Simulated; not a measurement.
# Al3GaN4: how settings move the results

The task, for Al3GaN4: test the occupation rule and width.

Program: an electronic-structure code. Level of theory: DFT PBE, scalar-relativistic, plane waves, PAW. These are calculated values, not measurements.

## (1) The structure to begin with

Symmetry: P-43m, No. 215, cubic system. The conventional cell has a = 4.401 Å, b = 4.401 Å, c = 4.401 Å, α = 90.00°, β = 90.00°, γ = 90.00°. Around Al (site symmetry -42m) lie 4 N at 1.89 Å. Ga (site symmetry -43m) has 4 N at 1.95 Å as nearest neighbours. N (site symmetry 3m) has 3 Al at 1.89 Å and 1 Ga at 1.95 Å as nearest neighbours.

Structure file:

```
CELL_PARAMETERS angstrom
4.40144 0.00000 0.00000
0.00000 4.40144 0.00000
0.00000 0.00000 4.40144
ATOMIC_POSITIONS crystal
Al 0.50000 0.50000 0.00000
Al 0.50000 0.00000 0.50000
Al 0.00000 0.50000 0.50000
Ga 0.00000 0.00000 0.00000
N 0.74416 0.74416 0.25584
N 0.74416 0.25584 0.74416
N 0.25584 0.74416 0.74416
N 0.25584 0.25584 0.25584
```

The structure comes from the Materials Project (structure only); it is used as listed.

## (2) The base run, which the others are set against

input.yaml

```yaml
crystal:
  lattice:
    - [4.40143853, 0.0, 0.0]
    - [0.0, 4.40143853, 0.0]
    - [0.0, 0.0, 4.40143853]
  atoms:
    - { symbol: Al, position: [0.5, 0.5, 0.0] }
    - { symbol: Al, position: [0.5, 0.0, 0.5] }
    - { symbol: Al, position: [0.0, 0.5, 0.5] }
    - { symbol: Ga, position: [0.0, 0.0, 0.0] }
    - { symbol: "N", position: [0.74416343, 0.74416343, 0.25583657] }
    - { symbol: "N", position: [0.74416343, 0.25583657, 0.74416343] }
    - { symbol: "N", position: [0.25583657, 0.74416343, 0.74416343] }
    - { symbol: "N", position: [0.25583657, 0.25583657, 0.25583657] }
basis:
  ecutwfc: 420
kpoints:
  mp_grid: { grid: [6, 6, 6] }
hamiltonian:
  xc: pbe
scf:
  occupations: { method: gaussian, width: 0.02 }
output:
  forces: true
  stress: true
  eigenvalues: true
  populations: true
  write_density: true
  write_potential: true
  elf: true
  volumetric_format: npy
```


## (3) Occupation rule and width set to Gaussian 0.18000000000000002 eV

Edit input.yaml of step 2 so:

```diff
@@ -21,3 +21,3 @@
 scf:
-  occupations: { method: gaussian, width: 0.02 }
+  occupations: { method: gaussian, width: 0.18 }
 output:
@@ -26,6 +26 @@
   eigenvalues: true
-  populations: true
-  write_density: true
-  write_potential: true
-  elf: true
-  volumetric_format: npy
```

On the command line:

```console
> dft run input.yaml --threads 2 --pin off --max-ram 5120MiB --backend cpu --events-out ev --progress --plain --runs-dir out
```

The log of the run:

```text
Warning: RAYON_NUM_THREADS=2 ignored (pool sized by the plan → 2); use --threads N
Engine: dft, x86_64-unknown-linux-gnu
Pseudopotentials: kind: paw
Pseudopotential: Al, paw, valence charge 3, recommended cutoff 420 eV (normal), Al.paw
Pseudopotential: Ga, paw, valence charge 13, recommended cutoff 420 eV (normal), Ga.paw
Pseudopotential: N, paw, valence charge 5, recommended cutoff 420 eV (normal), N.paw
Functional definition: PBE
  parameter kappa = 0.804
  parameter beta = 0.06672455060314922
  exchange = pbe_x(kappa = kappa, mu = beta*pi^2/3)
  correlation = pbe_c(beta = beta)
Crystal: 8 atoms, lattice volume = 85.268 Å³
Basis set: ecut = 420 eV, 1743 PW (Γ), exchange–correlation on 60×60×60 points (8 copies of the dense FFT grid, shifted against one another)
Bands: 29, of which v1, the nominal top of the filled ones, is band 21 counted from 1 (20 counted from 0)
Symmetry: 24 space group operations
Space group: P-43m (ITA 215), of the structure as read, at distance tolerance 4.4e-5 Å
k-points: 20 of 216 (time reversal used)
Non-local potential: Al, projectors of the file, l = 0: 2, l = 1: 2, l = 2: 1
Non-local potential: Ga, projectors of the file, l = 0: 2, l = 1: 2, l = 2: 3, l = 3: 1
Non-local potential: N, projectors of the file, l = 0: 2, l = 1: 2, l = 2: 1
PAW form: soft (Blöchl's): semilocal exchange-correlation on the pseudo side does not see the compensation charge
PAW one-centre angular grid: Al, 110 points (default); XC on 64 Gauss nodes
PAW one-centre angular grid: Ga, 590 points (default); XC on 64 Gauss nodes
PAW one-centre angular grid: N, 110 points (default); XC on 64 Gauss nodes
Initial density: superposition of atomic densities (neutral atoms: chi_scale 0, normalization atom), corrected by the library's trained network
Initial wavefunctions: pseudopotential atomic-orbital guess
Functional: x = pbe(κ = 0.804, μ = 0.2195149727645171), c = pbe(β = 0.06672455060314922)
SCF iter   1: F=—  HF=-6940.497807 eV  |F-HF|=—  |Δ(HF+E_count)|=         —  Δρ=1.05e-3  dr2=7.50e-4  ethr=1.77e-3  ⟨swp⟩=6.6  Hψ=2750  notcnv=0
preconditioner: auto → Resta (q_TF=auto, 2.425 Å⁻¹)  ε∞=4.1  [insulator: Δε(μ)=3.458 eV  Ē_g=14.783 eV  σ=0.180 eV  W_gap=1.00  n_scr=18 (ndim 8)  ℏωp=26.1 eV  f_vac=0.000  D(μ)=0.00/eV (n_scr^D=0)  ε∞_Penn≈4.1]
SCF iter   2: F=—  HF=-6940.498090 eV  |F-HF|=—  |Δ(HF+E_count)|=   2.82e-4  Δρ=5.60e-4  dr2=1.66e-4  ethr=1.79e-6  ⟨swp⟩=2.0  Hψ=1136  notcnv=0
SCF iter   3: F=—  HF=-6940.498231 eV  |F-HF|=—  |Δ(HF+E_count)|=   1.41e-4  Δρ=1.33e-4  dr2=1.48e-5  ethr=3.95e-7  ⟨swp⟩=2.1  Hψ=827  notcnv=0
automatic band count: iteration 3 solves 28 bands in place of 29: the levels show a gap, and the empty bands left out lie too high to hold charge; the band table lists the bands solved (type scf.n_extra_bands for more)
SCF iter   4: F=—  HF=-6940.498361 eV  |F-HF|=—  |Δ(HF+E_count)|=   1.31e-4  Δρ=5.44e-5  dr2=1.81e-6  ethr=3.51e-8  ⟨swp⟩=2.0  Hψ=921  notcnv=0
SCF iter   5: F=—  HF=-6940.498362 eV  |F-HF|=—  |Δ(HF+E_count)|=   5.24e-7  Δρ=2.53e-5  dr2=3.18e-7  ethr=4.30e-9  ⟨swp⟩=2.2  Hψ=887  notcnv=0
SCF iter   6: F=-6940.498362 eV  HF=-6940.498362 eV  |F-HF|=1.02e-8  |Δ(HF+E_count)|=   1.50e-7  Δρ=5.57e-6  dr2=2.36e-8  ethr=2.38e-10  ⟨swp⟩=8.5  Hψ=2488  notcnv=0
SCF 1 converged in 6 iterations: F = -6940.498362 eV  dr2 = 2.36e-8
SCF converged after 6 iterations
Free energy (F): -6940.498362 eV
Harris-Foulkes:  -6940.498362 eV  (|F-HF|=1.02e-8)
Internal energy: -6940.498362 eV  (E = F + TS)
E sigma→0 (E₀):  -6940.498362 eV
Fermi energy:    9.396060 eV
--- Per-component energies (eV) ---
  E_band       = 27.844833
  E_kinetic    = 725.732497
  E_local      = -3063.893966  (includes V_loc(G=0)·N_el)
  E_nonlocal   = 640.898095
  E_hartree    = 1345.181642
  E_xc         = -434.408378
  E_vxc        = -458.157247  (∫ρ·V_xc dr)
  E_paw        = -3905.852049  (= ΣΔE_a)
  E_vpaw       = -507.096838  (= ΣTr[D̂ρ^β])
  E_aug_tail   = 0.000339  (compensation charges beyond the density's cutoff)
  E_ewald      = -2248.156541
  E_smearing   = -0.000000  (= −TS)
  E_closure    = -0.000000  (closes the sum)
  Σ components = -6940.498362   (vs F -6940.498362, Δ=0.00e0)
--- Forces (eV/Å), atoms counted from 1 ---
  atom   1  Al    -0.00000000     0.00000000    -0.00000000
  atom   2  Al    -0.00000000     0.00000000    -0.00000000
  atom   3  Al    -0.00000000     0.00000000     0.00000000
  atom   4  Ga    -0.00000000     0.00000000     0.00000000
  atom   5  N     -0.01265587    -0.01265587     0.01265587
  atom   6  N     -0.01265587     0.01265587    -0.01265587
  atom   7  N      0.01265587    -0.01265587    -0.01265587
  atom   8  N      0.01265587     0.01265587     0.01265587
  max |Σ_I F_I| component: 6.59e-17 eV/Å
--- Stress (GPa, compression-positive) ---
        4.990333       0.000000       0.000000
        0.000000       4.990333      -0.000000
        0.000000      -0.000000       4.990333
  P = ⅓ Tr σ = 4.9903 GPa (49.903 kbar)
--- Band table (eV; the first three rows and the last of 20) ---
  k-point 0: bands = ["-7.5228", "-5.8056", "-5.8056", "-5.8056", "-5.0332", "-5.0332", "-4.0684", "-4.0684", "-4.0684", "1.9428", "2.8141", "2.8141", "5.6830", "5.6830", "5.6830", "5.6913", "5.6913", "5.6913", "7.6602", "7.6602", "7.6602", "11.1176", "11.1176", "11.1176", "11.1679", "14.7086", "16.3810", "16.3810"]
  k-point 1: bands = ["-7.3964", "-5.8603", "-5.8126", "-5.8126", "-5.0318", "-5.0285", "-4.2803", "-4.0426", "-4.0426", "2.1637", "2.9446", "3.0455", "5.3558", "5.4142", "5.4142", "5.4370", "5.7986", "5.7986", "7.0560", "7.5164", "7.5164", "11.4357", "11.7082", "11.7082", "11.8787", "15.0997", "16.6606", "16.8231"]
  k-point 2: bands = ["-7.0434", "-6.0779", "-5.8264", "-5.8264", "-5.0290", "-5.0153", "-4.6742", "-3.9909", "-3.9909", "2.6766", "3.3065", "3.6869", "4.6311", "4.8431", "4.9611", "4.9611", "5.9301", "6.1087", "6.1087", "7.1253", "7.1253", "12.4079", "12.9925", "13.0073", "13.0073", "15.8603", "17.3817", "17.9049"]
  k-point 19: bands = ["-6.1510", "-6.1510", "-6.1510", "-5.5936", "-4.9967", "-4.9967", "-4.3127", "-4.3127", "-4.3127", "1.0911", "1.7089", "1.7089", "1.7089", "6.9319", "6.9319", "6.9319", "7.0569", "7.0569", "7.3021", "7.3021", "7.3021", "13.2099", "14.6977", "14.6977", "14.6977", "17.1662", "17.3550", "17.3550"]
```

It took 4 s on 2 threads of Intel Xeon at 2.50GHz (Skylake/Cascade Lake), shared host; peak memory 0.36 GiB.

This run gives -867.5623 eV/atom at zero smearing, pressure 4.99 GPa, largest force 0.022 eV/Å and a gap of 3.46 eV on the mesh.

## (4) Occupation rule and width set to Gaussian 0.7 eV

Edit input.yaml of step 3 so:

```diff
@@ -21,3 +21,3 @@
 scf:
-  occupations: { method: gaussian, width: 0.18 }
+  occupations: { method: gaussian, width: 0.7 }
 output:
```

On the command line:

```console
> dft run input.yaml --threads 2 --pin off --max-ram 5120MiB --backend cpu --events-out ev --progress --plain --runs-dir out
```

The log of the run, shortened:

```text
[...]
SCF converged after 6 iterations
Free energy (F): -6940.498369 eV
[...]
E sigma→0 (E₀):  -6940.498315 eV
Entropy (-TS):   -0.000107 eV (-0.013 meV/atom)
Fermi energy:    9.532081 eV
[...]
--- Forces (eV/Å), atoms counted from 1 ---
  atom   1  Al    -0.00000000     0.00000000     0.00000000
  atom   2  Al    -0.00000000     0.00000000     0.00000000
  atom   3  Al    -0.00000000     0.00000000    -0.00000000
  atom   4  Ga    -0.00000000     0.00000000     0.00000000
  atom   5  N     -0.01265218    -0.01265218     0.01265218
  atom   6  N     -0.01265218     0.01265218    -0.01265218
  atom   7  N      0.01265218    -0.01265218    -0.01265218
  atom   8  N      0.01265218     0.01265218     0.01265218
[...]
--- Stress (GPa, compression-positive) ---
        4.990445       0.000000      -0.000000
        0.000000       4.990445      -0.000000
       -0.000000      -0.000000       4.990445
  P = ⅓ Tr σ = 4.9904 GPa (49.904 kbar)
--- Band table (eV; the first three rows and the last of 20) ---
[...]
```

Wall time 4.3 s (2 threads of Intel Xeon at 2.50GHz (Skylake/Cascade Lake), shared host); peak memory 0.36 GiB.

Read-out: -867.5623 eV/atom at zero smearing, pressure 4.99 GPa, largest force 0.022 eV/Å and a gap of 3.46 eV on the mesh.

## (5) Occupation rule and width set to Gaussian 1.39 eV

Edit input.yaml of step 4 so:

```diff
@@ -21,3 +21,3 @@
 scf:
-  occupations: { method: gaussian, width: 0.7 }
+  occupations: { method: gaussian, width: 1.39 }
 output:
```

On the command line:

```console
> dft run input.yaml --threads 2 --pin off --max-ram 5120MiB --backend cpu --events-out ev --progress --plain --runs-dir out
```

The log of the run:

```text
Warning: RAYON_NUM_THREADS=2 ignored (pool sized by the plan → 2); use --threads N
band count auto-derived: 33 (N_el = 42.0; filled up to band 21; 29 by the electrons, moments and atoms)
[... 10 set-up lines as earlier in the session ...]
Crystal: 8 atoms, lattice volume = 85.268 Å³
Basis set: ecut = 420 eV, 1743 PW (Γ), exchange–correlation on 60×60×60 points (8 copies of the dense FFT grid, shifted against one another)
Bands: 33, of which v1, the nominal top of the filled ones, is band 21 counted from 1 (20 counted from 0)
[... 2 set-up lines as earlier in the session ...]
k-points: 20 of 216 (time reversal used)
[... 10 set-up lines as earlier in the session ...]
SCF iter   1: F=—  HF=-6940.510397 eV  |F-HF|=—  |Δ(HF+E_count)|=         —  Δρ=1.12e-3  dr2=9.53e-4  ethr=1.77e-3  ⟨swp⟩=5.0  Hψ=2856  notcnv=0
preconditioner: auto → Resta (q_TF=auto, 2.425 Å⁻¹)  ε∞=3.6  [insulator: Δε(μ)=3.458 eV  Ē_g=16.051 eV  σ=1.390 eV  W_gap=0.89  n_scr=18 (ndim 8)  ℏωp=26.1 eV  f_vac=0.000  D(μ)=0.10/eV (n_scr^D=0)  ε∞_Penn≈3.6]
SCF iter   2: F=—  HF=-6940.510649 eV  |F-HF|=—  |Δ(HF+E_count)|=   2.52e-4  Δρ=6.08e-4  dr2=2.59e-4  ethr=2.27e-6  ⟨swp⟩=2.0  Hψ=1190  notcnv=0
SCF iter   3: F=—  HF=-6940.510779 eV  |F-HF|=—  |Δ(HF+E_count)|=   1.30e-4  Δρ=1.38e-4  dr2=1.76e-5  ethr=6.16e-7  ⟨swp⟩=2.5  Hψ=1079  notcnv=0
SCF iter   4: F=—  HF=-6940.510907 eV  |F-HF|=—  |Δ(HF+E_count)|=   1.28e-4  Δρ=5.73e-5  dr2=2.43e-6  ethr=4.20e-8  ⟨swp⟩=2.1  Hψ=1059  notcnv=0
SCF iter   5: F=—  HF=-6940.510907 eV  |F-HF|=—  |Δ(HF+E_count)|=   8.60e-8  Δρ=2.29e-5  dr2=3.57e-7  ethr=5.79e-9  ⟨swp⟩=3.0  Hψ=1117  notcnv=0
SCF iter   6: F=-6940.510907 eV  HF=-6940.510907 eV  |F-HF|=5.40e-9  |Δ(HF+E_count)|=   1.39e-7  Δρ=4.10e-6  dr2=1.11e-8  ethr=2.38e-10  ⟨swp⟩=8.2  Hψ=2998  notcnv=0
SCF 1 converged in 6 iterations: F = -6940.510907 eV  dr2 = 1.11e-8
SCF converged after 6 iterations
Free energy (F): -6940.510907 eV
Harris-Foulkes:  -6940.510907 eV  (|F-HF|=5.40e-9)
Internal energy: -6940.415710 eV  (E = F + TS)
E sigma→0 (E₀):  -6940.463309 eV
Entropy (-TS):   -0.095197 eV (-11.900 meV/atom)
Fermi energy:    9.845748 eV
--- Per-component energies (eV) ---
  E_band       = 27.741012
  E_kinetic    = 725.692338
  E_local      = -3063.644233  (includes V_loc(G=0)·N_el)
  E_nonlocal   = 640.927150
  E_hartree    = 1344.985238
  E_xc         = -434.381718
  E_vxc        = -458.123840  (∫ρ·V_xc dr)
  E_paw        = -3905.838283  (= ΣΔE_a)
  E_vpaw       = -507.083456  (= ΣTr[D̂ρ^β])
  E_aug_tail   = 0.000339  (compensation charges beyond the density's cutoff)
  E_ewald      = -2248.156541
  E_smearing   = -0.095197  (= −TS)
  E_closure    = 0.000000  (closes the sum)
  Σ components = -6940.510907   (vs F -6940.510907, Δ=0.00e0)
--- Forces (eV/Å), atoms counted from 1 ---
  atom   1  Al    -0.00000000     0.00000000    -0.00000000
  atom   2  Al    -0.00000000    -0.00000000     0.00000000
  atom   3  Al    -0.00000000     0.00000000     0.00000000
  atom   4  Ga    -0.00000000     0.00000000     0.00000000
  atom   5  N     -0.01225875    -0.01225875     0.01225875
  atom   6  N     -0.01225875     0.01225875    -0.01225875
  atom   7  N      0.01225875    -0.01225875    -0.01225875
  atom   8  N      0.01225875     0.01225875     0.01225875
  max |Σ_I F_I| component: 7.63e-17 eV/Å
--- Stress (GPa, compression-positive) ---
        5.081057       0.000000      -0.000000
        0.000000       5.081057      -0.000000
       -0.000000      -0.000000       5.081057
  P = ⅓ Tr σ = 5.0811 GPa (50.811 kbar)
--- Band table (eV; the first three rows and the last of 20) ---
  k-point 0: bands = ["-7.5280", "-5.8092", "-5.8092", "-5.8092", "-5.0344", "-5.0344", "-4.0728", "-4.0728", "-4.0728", "1.9390", "2.8101", "2.8101", "5.6775", "5.6775", "5.6775", "5.6859", "5.6859", "5.6859", "7.6536", "7.6536", "7.6536", "11.1149", "11.1149", "11.1149", "11.1632", "14.7069", "16.3799", "16.3799", "19.6334", "19.6334", "19.6334", "20.8539", "21.1682"]
  k-point 1: bands = ["-7.4017", "-5.8642", "-5.8162", "-5.8162", "-5.0330", "-5.0297", "-4.2842", "-4.0471", "-4.0471", "2.1598", "2.9406", "3.0413", "5.3506", "5.4091", "5.4091", "5.4318", "5.7931", "5.7931", "7.0498", "7.5099", "7.5099", "11.4328", "11.7052", "11.7052", "11.8737", "15.0978", "16.6594", "16.8217", "19.1672", "19.8236", "19.8236", "20.5882", "20.8045"]
  k-point 2: bands = ["-7.0487", "-6.0827", "-5.8300", "-5.8300", "-5.0302", "-5.0165", "-4.6768", "-3.9954", "-3.9954", "2.6726", "3.3024", "3.6822", "4.6263", "4.8383", "4.9563", "4.9563", "5.9244", "6.1031", "6.1031", "7.1190", "7.1190", "12.4048", "12.9871", "13.0035", "13.0035", "15.8581", "17.3798", "17.9025", "18.3452", "19.5952", "20.0888", "20.0888", "20.1647"]
  k-point 19: bands = ["-6.1553", "-6.1553", "-6.1553", "-5.5998", "-4.9979", "-4.9979", "-4.3160", "-4.3160", "-4.3160", "1.0875", "1.7052", "1.7052", "1.7052", "6.9256", "6.9256", "6.9256", "7.0505", "7.0505", "7.2957", "7.2957", "7.2957", "13.2071", "14.6951", "14.6951", "14.6951", "17.1601", "17.3492", "17.3492", "17.3492", "18.4479", "18.4479", "18.4479", "18.5171"]
```

Wall time 4.5 s (2 threads of Intel Xeon at 2.50GHz (Skylake/Cascade Lake), shared host); peak memory 0.36 GiB.

Read-out: -867.5579 eV/atom at zero smearing, pressure 5.08 GPa, largest force 0.021 eV/Å and a gap of 3.46 eV on the mesh.

## (6) Occupation rule and width: Methfessel–Paxton 0.7 eV

Edit input.yaml of step 5 so:

```diff
@@ -21,3 +21,3 @@
 scf:
-  occupations: { method: gaussian, width: 1.39 }
+  occupations: { method: methfessel_paxton, width: 0.7 }
 output:
```

On the command line:

```console
> dft run input.yaml --threads 2 --pin off --max-ram 5120MiB --backend cpu --events-out ev --progress --plain --runs-dir out
```

The log of the run, shortened:

```text
Warning: RAYON_NUM_THREADS=2 ignored (pool sized by the plan → 2); use --threads N
band count auto-derived: 31 (N_el = 42.0; filled up to band 21; 29 by the electrons, moments and atoms)
[...]
[... 5 set-up lines as earlier in the session ...]
[...]
Crystal: 8 atoms, lattice volume = 85.268 Å³
Basis set: ecut = 420 eV, 1743 PW (Γ), exchange–correlation on 60×60×60 points (8 copies of the dense FFT grid, shifted against one another)
Bands: 31, of which v1, the nominal top of the filled ones, is band 21 counted from 1 (20 counted from 0)
[... 2 set-up lines as earlier in the session ...]
k-points: 20 of 216 (time reversal used)
[...]
WARN: on these k-points the computed levels leave a gap of 3.4573 eV at the electron count, 4.9 widths of the methfessel_paxton smearing (0.7000 eV); against the step filling of these same bands (every level under the gap full, every level over it empty) smearing changes [...]
Free energy (F): -6940.498316 eV
[...]
E sigma→0 (E₀):  -6940.498481 eV
Entropy (-TS):   0.000660 eV (0.082 meV/atom)
Fermi energy:    9.563098 eV
Step filling:    the computed levels leave a gap of 3.4573 eV = 4.9 smearing widths at the electron count; against every level under it full and every level over it empty, smearing changes F+E_penalty+E_count by +0.046 meV and its σ→0 estimate by -0.119 meV
[...]
--- Forces (eV/Å), atoms counted from 1 ---
  atom   1  Al    -0.00000000     0.00000000     0.00000000
  atom   2  Al    -0.00000000     0.00000000    -0.00000000
  atom   3  Al    -0.00000000     0.00000000     0.00000000
  atom   4  Ga    -0.00000000     0.00000000     0.00000000
  atom   5  N     -0.01267471    -0.01267471     0.01267471
  atom   6  N     -0.01267471     0.01267471    -0.01267471
  atom   7  N      0.01267471    -0.01267471    -0.01267471
  atom   8  N      0.01267471     0.01267471     0.01267471
[...]
--- Stress (GPa, compression-positive) ---
        4.989734      -0.000000       0.000000
        0.000000       4.989734       0.000000
        0.000000      -0.000000       4.989734
  P = ⅓ Tr σ = 4.9897 GPa (49.897 kbar)
--- Band table (eV; the first three rows and the last of 20) ---
[...]
```

Run time: 4.3 s. Hardware: 2 threads of Intel Xeon at 2.50GHz (Skylake/Cascade Lake), shared host; peak memory 0.36 GiB.

Result: -867.5623 eV/atom at zero smearing, pressure 4.99 GPa, largest force 0.022 eV/Å and a gap of 3.46 eV on the mesh.

## (7) Occupation rule and width: cold 0.18000000000000002 eV

Edit input.yaml of step 6 so:

```diff
@@ -21,3 +21,3 @@
 scf:
-  occupations: { method: methfessel_paxton, width: 0.7 }
+  occupations: { method: cold, width: 0.18 }
 output:
```

On the command line:

```console
> dft run input.yaml --threads 2 --pin off --max-ram 5120MiB --backend cpu --events-out ev --progress --plain --runs-dir out
```

The log of the run, shortened:

```text
[...]
SCF converged after 6 iterations
Stability not checked: this state was not tested for a lower state beside it, because cold or Methfessel-Paxton smearing, or corrected tetrahedra, fill the levels in a way that the test cannot read (fill_not_monotonic; see scf.lower_state_search)
Free energy (F): -6940.498362 eV
[...]
E sigma→0 (E₀):  -6940.498362 eV
Fermi energy:    9.522726 eV
Step filling:    the computed levels leave a gap of 3.4574 eV = 19.2 smearing widths at the electron count; against every level under it full and every level over it empty, smearing changes F+E_penalty+E_count by -2.76e-43 meV and its σ→0 estimate by -1.79e-40 meV
[...]
--- Forces (eV/Å), atoms counted from 1 ---
  atom   1  Al    -0.00000000     0.00000000    -0.00000000
  atom   2  Al    -0.00000000     0.00000000    -0.00000000
  atom   3  Al    -0.00000000     0.00000000     0.00000000
  atom   4  Ga    -0.00000000     0.00000000     0.00000000
  atom   5  N     -0.01265587    -0.01265587     0.01265587
  atom   6  N     -0.01265587     0.01265587    -0.01265587
  atom   7  N      0.01265587    -0.01265587    -0.01265587
  atom   8  N      0.01265587     0.01265587     0.01265587
[...]
--- Stress (GPa, compression-positive) ---
        4.990333       0.000000       0.000000
        0.000000       4.990333      -0.000000
        0.000000      -0.000000       4.990333
  P = ⅓ Tr σ = 4.9903 GPa (49.903 kbar)
--- Band table (eV; the first three rows and the last of 20) ---
  k-point 0: bands = ["-7.5228", "-5.8056", "-5.8056", "-5.8056", "-5.0332", "-5.0332", "-4.0684", "-4.0684", "-4.0684", "1.9428", "2.8141", "2.8141", "5.6830", "5.6830", "5.6830", "5.6913", "5.6913", "5.6913", "7.6602", "7.6602", "7.6602", "11.1176", "11.1176", "11.1176", "11.1679", [...]
[...]
```

Wall time 4.2 s (2 threads of Intel Xeon at 2.50GHz (Skylake/Cascade Lake), shared host); peak memory 0.36 GiB.

Result: -867.5623 eV/atom at zero smearing, pressure 4.99 GPa, largest force 0.022 eV/Å and a gap of 3.46 eV on the mesh.

[end of part 1 of 2]
